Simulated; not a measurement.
# C₃H₈SSi: one molecule under many settings, part 2 of 2

Gaussian basis; the settings change from run to run. The steps go on from the part before.

## 6. BLYP/aug-cc-pVTZ

This run has density fitting with cc-pVTZ-jkfit, D3(BJ) with three-body dispersion, relativity set to none.

in.yaml

```yaml
crystal:
  periodic: [false, false, false]
  atoms:
    - {symbol: C, position_ang: [-1.439946, 1.002240, 1.846722]}
    - {symbol: S, position_ang: [0.347676, 0.739187, 1.637336]}
    - {symbol: Si, position_ang: [0.342129, -0.714833, 0.110030]}
    - {symbol: C, position_ang: [1.670819, -0.625044, -1.161197]}
    - {symbol: C, position_ang: [0.267901, -0.208192, -1.663509]}
    - {symbol: H, position_ang: [-1.885072, 1.394235, 0.933067]}
    - {symbol: H, position_ang: [-1.941439, 0.080889, 2.141845]}
    - {symbol: H, position_ang: [-1.555214, 1.735417, 2.644889]}
    - {symbol: H, position_ang: [-0.217211, -2.032895, 0.485192]}
    - {symbol: H, position_ang: [2.077352, -1.544633, -1.569416]}
    - {symbol: H, position_ang: [2.408335, 0.167829, -1.095509]}
    - {symbol: H, position_ang: [0.144509, 0.841467, -1.908872]}
    - {symbol: H, position_ang: [-0.199439, -0.870468, -2.385778]}
basis:
  gaussian: {orbitals: aug-cc-pVTZ, fitting: {mean_field: cc-pVTZ-jkfit}}
hamiltonian: {xc: {name: BLYP}, dispersion: d3bjatm, pseudopotentials: {relativity: none}}
output: {forces: true}
```

Launch:

```sh
$ dft run in.yaml --threads 4 --pin off --events-out ev --progress --plain --max-ram 10444MiB
```

The program printed, shortened:

```text
Functional definition: BLYP
  name "BLYP"
  cite "Becke, Phys. Rev. A 38, 3098 (1988) doi:10.1103/PhysRevA.38.3098"
  cite "Lee, Yang & Parr, Phys. Rev. B 37, 785 (1988) doi:10.1103/PhysRevB.37.785"
[...]
719 factors; integrals over basis functions are off by at most 7.3e-1 eV
[...]
mean field -21954.00983110 eV, -806.7949803307 hartree, gradient 5.4e-5 eV, S^2 0.000000; 0 other end points of the search recorded, 0 dependent functions left out
[...]
reference -21954.01032778 eV, -806.7949985834 hartree; 28, 28 occupied and 394, 394 virtual orbitals, 719 factors
Total energy: -21954.69083963 eV, -806.8200069325 hartree
Atom 0 at    -1.439946     1.002240     1.846722 Å, force    -0.542933     0.119867     0.100897 eV/Å
Atom 1 at     0.347676     0.739187     1.637336 Å, force     0.709765     0.242700     0.288031 eV/Å
[...]
Atom 3 at     1.670819    -0.625044    -1.161197 Å, force     0.500646    -0.064450    -0.144026 eV/Å
Atom 4 at     0.267901    -0.208192    -1.663509 Å, force    -0.269894     0.166702    -0.429444 eV/Å
Atom 5 at    -1.885072     1.394235     0.933067 Å, force    -0.078116     0.043135    -0.101907 eV/Å
Atom 6 at    -1.941439     0.080889     2.141845 Å, force    -0.082699    -0.102993     0.031243 eV/Å
Atom 7 at    -1.555214     1.735417     2.644889 Å, force    -0.045201     0.088742     0.095385 eV/Å
Atom 8 at    -0.217211    -2.032895     0.485192 Å, force    -0.034515    -0.092793     0.020177 eV/Å
Atom 9 at     2.077352    -1.544633    -1.569416 Å, force     0.068219    -0.095940    -0.047107 eV/Å
Atom 10 at     2.408335     0.167829    -1.095509 Å, force     0.098972     0.072244     0.004204 eV/Å
Atom 11 at     0.144509     0.841467    -1.908872 Å, force    -0.030847     0.111806    -0.038487 eV/Å
Atom 12 at    -0.199439    -0.870468    -2.385778 Å, force    -0.064269    -0.058762    -0.096178 eV/Å
Dipole moment:    -0.265526    -0.002768    -0.060427 e Å
```

It took 6 s on 4 threads of Arm Neoverse V2, shared host; peak memory 0.92 GiB.

Largest force 0.804 eV/Å, dipole 1.31 D.

## 7. SPW92/cc-pVTZ-DK

This run has density fitting with def2-universal-jkfit, a point charge of 1.00 e beside it.

in.yaml, as its differences from that of step 6:

```diff
@@ -17,4 +17,3 @@
 basis:
-  gaussian: {orbitals: aug-cc-pVTZ, fitting: {mean_field: cc-pVTZ-jkfit}}
-hamiltonian: {xc: {name: BLYP}, dispersion: d3bjatm, pseudopotentials: {relativity: none}}
-output: {forces: true}
+  gaussian: {orbitals: cc-pVTZ-DK, fitting: {mean_field: def2-universal-jkfit}, point_charges: [{charge: 1.00, position_ang: [6.042, -0.479, 0.979]}]}
+hamiltonian: {xc: {name: SPW92}}
```

The command is unchanged.

The program printed:

```text
Functional definition: SPW92
  name "SPW92"
  cite "Dirac, Proc. Camb. Phil. Soc. 26, 376 (1930) doi:10.1017/S0305004100016108"
  cite "Slater, Phys. Rev. 81, 385 (1951) doi:10.1103/PhysRev.81.385"
  cite "Perdew & Wang, Phys. Rev. B 45, 13244 (1992) doi:10.1103/PhysRevB.45.13244"
  exchange = slater_x
  correlation = pw_c
625 factors; integrals over basis functions are off by at most 1.1e0 eV
mean field evaluation 1: about -21883.0953 eV, gradient 9.3e1 eV
mean field evaluation 2: about -21808.7180 eV, gradient 1.7e2 eV
mean field evaluation 4: about -21902.0558 eV, gradient 2.3e1 eV
mean field evaluation 8: about -21903.4268 eV, gradient 2.2e-1 eV
mean field evaluation 16: about -21903.4263 eV, gradient 1.0e-4 eV
mean field -21903.42626104 eV, -804.9360684178 hartree, gradient 4.5e-5 eV, S^2 0.000000; 0 other end points of the search recorded, 0 dependent functions left out
reference -21903.42630071 eV, -804.9360698755 hartree; 28, 28 occupied and 242, 242 virtual orbitals, 625 factors
Total energy: -21903.42630071 eV, -804.9360698755 hartree
Relativity: scalar
```

Run time: 1.2 s. Hardware: 4 threads of Arm Neoverse V2, shared host; peak memory 0.36 GiB.

## 8. RPBE/cc-pVDZ

Set apart from the defaults: multiplicity 3, density fitting with cc-pVTZ-jkfit, D3(BJ) with three-body dispersion.

in.yaml, as its differences from that of step 7:

```diff
@@ -17,3 +17,5 @@
 basis:
-  gaussian: {orbitals: cc-pVTZ-DK, fitting: {mean_field: def2-universal-jkfit}, point_charges: [{charge: 1.00, position_ang: [6.042, -0.479, 0.979]}]}
-hamiltonian: {xc: {name: SPW92}}
+  gaussian: {orbitals: cc-pVDZ, fitting: {mean_field: cc-pVTZ-jkfit}}
+magnetization: {spin_polarized: true, initial_magnetization: 2}
+hamiltonian: {xc: {name: RPBE}, dispersion: d3bjatm}
+output: {forces: true}
```

Same command.

The program printed, shortened:

```text
Functional definition: RPBE
  name "RPBE"
  cite "Hammer, Hansen & Nørskov, Phys. Rev. B 59, 7413 (1999) doi:10.1103/PhysRevB.59.7413"
  cite "Perdew, Burke & Ernzerhof, Phys. Rev. Lett. 77, 3865 (1996) doi:10.1103/PhysRevLett.77.3865"
[...]
719 factors; integrals over basis functions are off by at most 4.0e-2 eV
[...]
mean field -21948.02697666 eV, -806.5751144852 hartree, gradient 4.1e-5 eV, S^2 2.003852; 6 other end points of the search recorded, 0 dependent functions left out
[...]
reference -21948.02701574 eV, -806.5751159214 hartree; 29, 27 occupied and 89, 91 virtual orbitals, 719 factors
Total energy: -21949.82938477 eV, -806.6413517616 hartree
Atom 0 at    -1.439946     1.002240     1.846722 Å, force    -0.642935     0.191885     0.445457 eV/Å
Atom 1 at     0.347676     0.739187     1.637336 Å, force     1.389158     0.307956     0.137853 eV/Å
[...]
Atom 3 at     1.670819    -0.625044    -1.161197 Å, force    -0.019268     0.549053    -1.499412 eV/Å
Atom 4 at     0.267901    -0.208192    -1.663509 Å, force     1.888209     0.190832    -2.897695 eV/Å
Atom 5 at    -1.885072     1.394235     0.933067 Å, force    -0.123001     0.076291    -0.681248 eV/Å
Atom 6 at    -1.941439     0.080889     2.141845 Å, force    -0.219219    -0.618366     0.025671 eV/Å
Atom 7 at    -1.555214     1.735417     2.644889 Å, force    -0.082858     0.581656     0.684880 eV/Å
Atom 8 at    -0.217211    -2.032895     0.485192 Å, force     0.112857    -0.516355    -0.025378 eV/Å
Atom 9 at     2.077352    -1.544633    -1.569416 Å, force     0.040979    -0.722200    -0.049559 eV/Å
Atom 10 at     2.408335     0.167829    -1.095509 Å, force     0.380925     0.672044     0.277447 eV/Å
Atom 11 at     0.144509     0.841467    -1.908872 Å, force    -0.238514     0.590213     0.220921 eV/Å
Atom 12 at    -0.199439    -0.870468    -2.385778 Å, force    -0.501286    -0.504030    -0.229465 eV/Å
Dipole moment:    -0.030759     0.023417    -0.341361 e Å
```

Wall time 4 s (4 threads of Arm Neoverse V2, shared host).

Largest force 4.180 eV/Å, dipole 1.65 D, ⟨S²⟩ 2.004.

## 9. r2SCAN50/def2-TZVP

This run has density fitting with cc-pVTZ-jkfit, D3(BJ) with three-body dispersion.

in.yaml, as its differences from that of step 8:

```diff
@@ -17,5 +17,3 @@
 basis:
-  gaussian: {orbitals: cc-pVDZ, fitting: {mean_field: cc-pVTZ-jkfit}}
-magnetization: {spin_polarized: true, initial_magnetization: 2}
-hamiltonian: {xc: {name: RPBE}, dispersion: d3bjatm}
-output: {forces: true}
+  gaussian: {orbitals: def2-TZVP, fitting: {mean_field: cc-pVTZ-jkfit}}
+hamiltonian: {xc: {name: r2SCAN50}, dispersion: d3bjatm}
```

The command is unchanged.

The program printed, shortened:

```text
Functional definition: r2SCAN50
  name "r2SCAN50"
  cite "Bursch, Neugebauer, Ehlert & Grimme, J. Chem. Phys. 156, 134105 (2022) doi:10.1063/5.0086040"
  cite "Furness, Kaplan, Ning, Perdew & Sun, J. Phys. Chem. Lett. 11, 8208 (2020) doi:10.1021/acs.jpclett.0c02405"
  cite "Furness, Kaplan, Ning, Perdew & Sun, J. Phys. Chem. Lett. 11, 9248 (2020) doi:10.1021/acs.jpclett.0c03077"
  parent r2scan
[...]
719 factors; integrals over basis functions are off by at most 3.2e-1 eV
[...]
mean field -21951.75605490 eV, -806.7121555828 hartree, gradient 1.9e-5 eV, S^2 0.000000; 0 other end points of the search recorded, 0 dependent functions left out
reference -21951.75606284 eV, -806.7121558746 hartree; 28, 28 occupied and 187, 187 virtual orbitals, 719 factors
Total energy: -21951.87294443 eV, -806.7164511940 hartree
```

It took 3.1 s on 4 threads of Arm Neoverse V2, shared host; peak memory 0.39 GiB.

## 10. LC-wPBE/cc-pVDZ

in.yaml, as its differences from that of step 9:

```diff
@@ -17,3 +17,3 @@
 basis:
-  gaussian: {orbitals: def2-TZVP, fitting: {mean_field: cc-pVTZ-jkfit}}
-hamiltonian: {xc: {name: r2SCAN50}, dispersion: d3bjatm}
+  gaussian: {orbitals: cc-pVDZ}
+hamiltonian: {xc: {name: LC-wPBE}}
```

The command is unchanged.

The program printed, shortened:

```text
Functional definition: LC-wPBE
  name "LC-wPBE"
  cite "Vydrov & Scuseria, J. Chem. Phys. 125, 234109 (2006) doi:10.1063/1.2409292"
  cite "Heyd & Scuseria, J. Chem. Phys. 120, 7274 (2004) doi:10.1063/1.1668634"
  cite "Ernzerhof & Perdew, J. Chem. Phys. 109, 3313 (1998) doi:10.1063/1.476928"
  cite "Perdew, Burke & Ernzerhof, Phys. Rev. Lett. 77, 3865 (1996) doi:10.1103/PhysRevLett.77.3865"
  parent pbe
[...]
1493 factors; their error is unknown
484 factors; integrals over basis functions are off by at most 1.8e-5 eV
[...]
mean field -21946.48926791 eV, -806.5186047308 hartree, gradient 4.6e-5 eV, S^2 0.000000; 0 other end points of the search recorded, 0 dependent functions left out
reference -21946.48926791 eV, -806.5186047311 hartree; 28, 28 occupied and 90, 90 virtual orbitals, 1493 factors
Total energy: -21946.48926791 eV, -806.5186047311 hartree
```

Wall time 1.1 s (4 threads of Arm Neoverse V2, shared host).

## 11. All runs side by side

```csv
level,charge,multiplicity,geometry,functions,energy (eV),time
B3LYP5/6-31++G**,0,1,shaken,151,-21948.476,1.7 s
wB97/def2-SVPD,0,1,relaxed,175,-21945.383,21 s
PBEsol/def2-TZVPP,0,3,relaxed,289,-21892.368,12 s
B3LYP5/cc-pVTZ-DK,0,1,relaxed,270,-21999.072,17 s
BLYP/aug-cc-pVTZ,0,1,relaxed,422,-21954.691,6 s
SPW92/cc-pVTZ-DK,0,1,"relaxed, point charge",270,-21903.426,1.2 s
RPBE/cc-pVDZ,0,3,relaxed,118,-21949.829,4 s
r2SCAN50/def2-TZVP,0,1,relaxed,215,-21951.873,3.1 s
LC-wPBE/cc-pVDZ,0,1,relaxed,118,-21946.489,1.1 s
```

## 12. What came out

The summary covers parts 1 to 2.

| quantity | value |
| --- | --- |
| runs | 9 |
| quickest | LC-wPBE/cc-pVDZ, 1.1 s |
| slowest | wB97/def2-SVPD, 21 s |
| spread of total energies, same state and geometry | 53.7 eV |
| dipole, same state and geometry | 1.31 to 1.52 D |

What this shows: wB97/def2-SVPD took 18 times as long as LC-wPBE/cc-pVDZ. The jobs differ in tasks and options as well as level. Total energies at one charge and spin differ by 54 eV between levels, so only differences within one level mean anything. Some of these runs are scalar-relativistic and others not, which shifts the totals of all-electron atoms past neon by eV; core potentials, where a basis has them, take the core out of the total altogether. At the PBE0-D4/def2-TZVP geometry and in the same state, runs without warnings or point charges leave forces up to 0.80 eV/Å (BLYP/aug-cc-pVTZ), against 5.5 eV/Å where the atoms were moved.
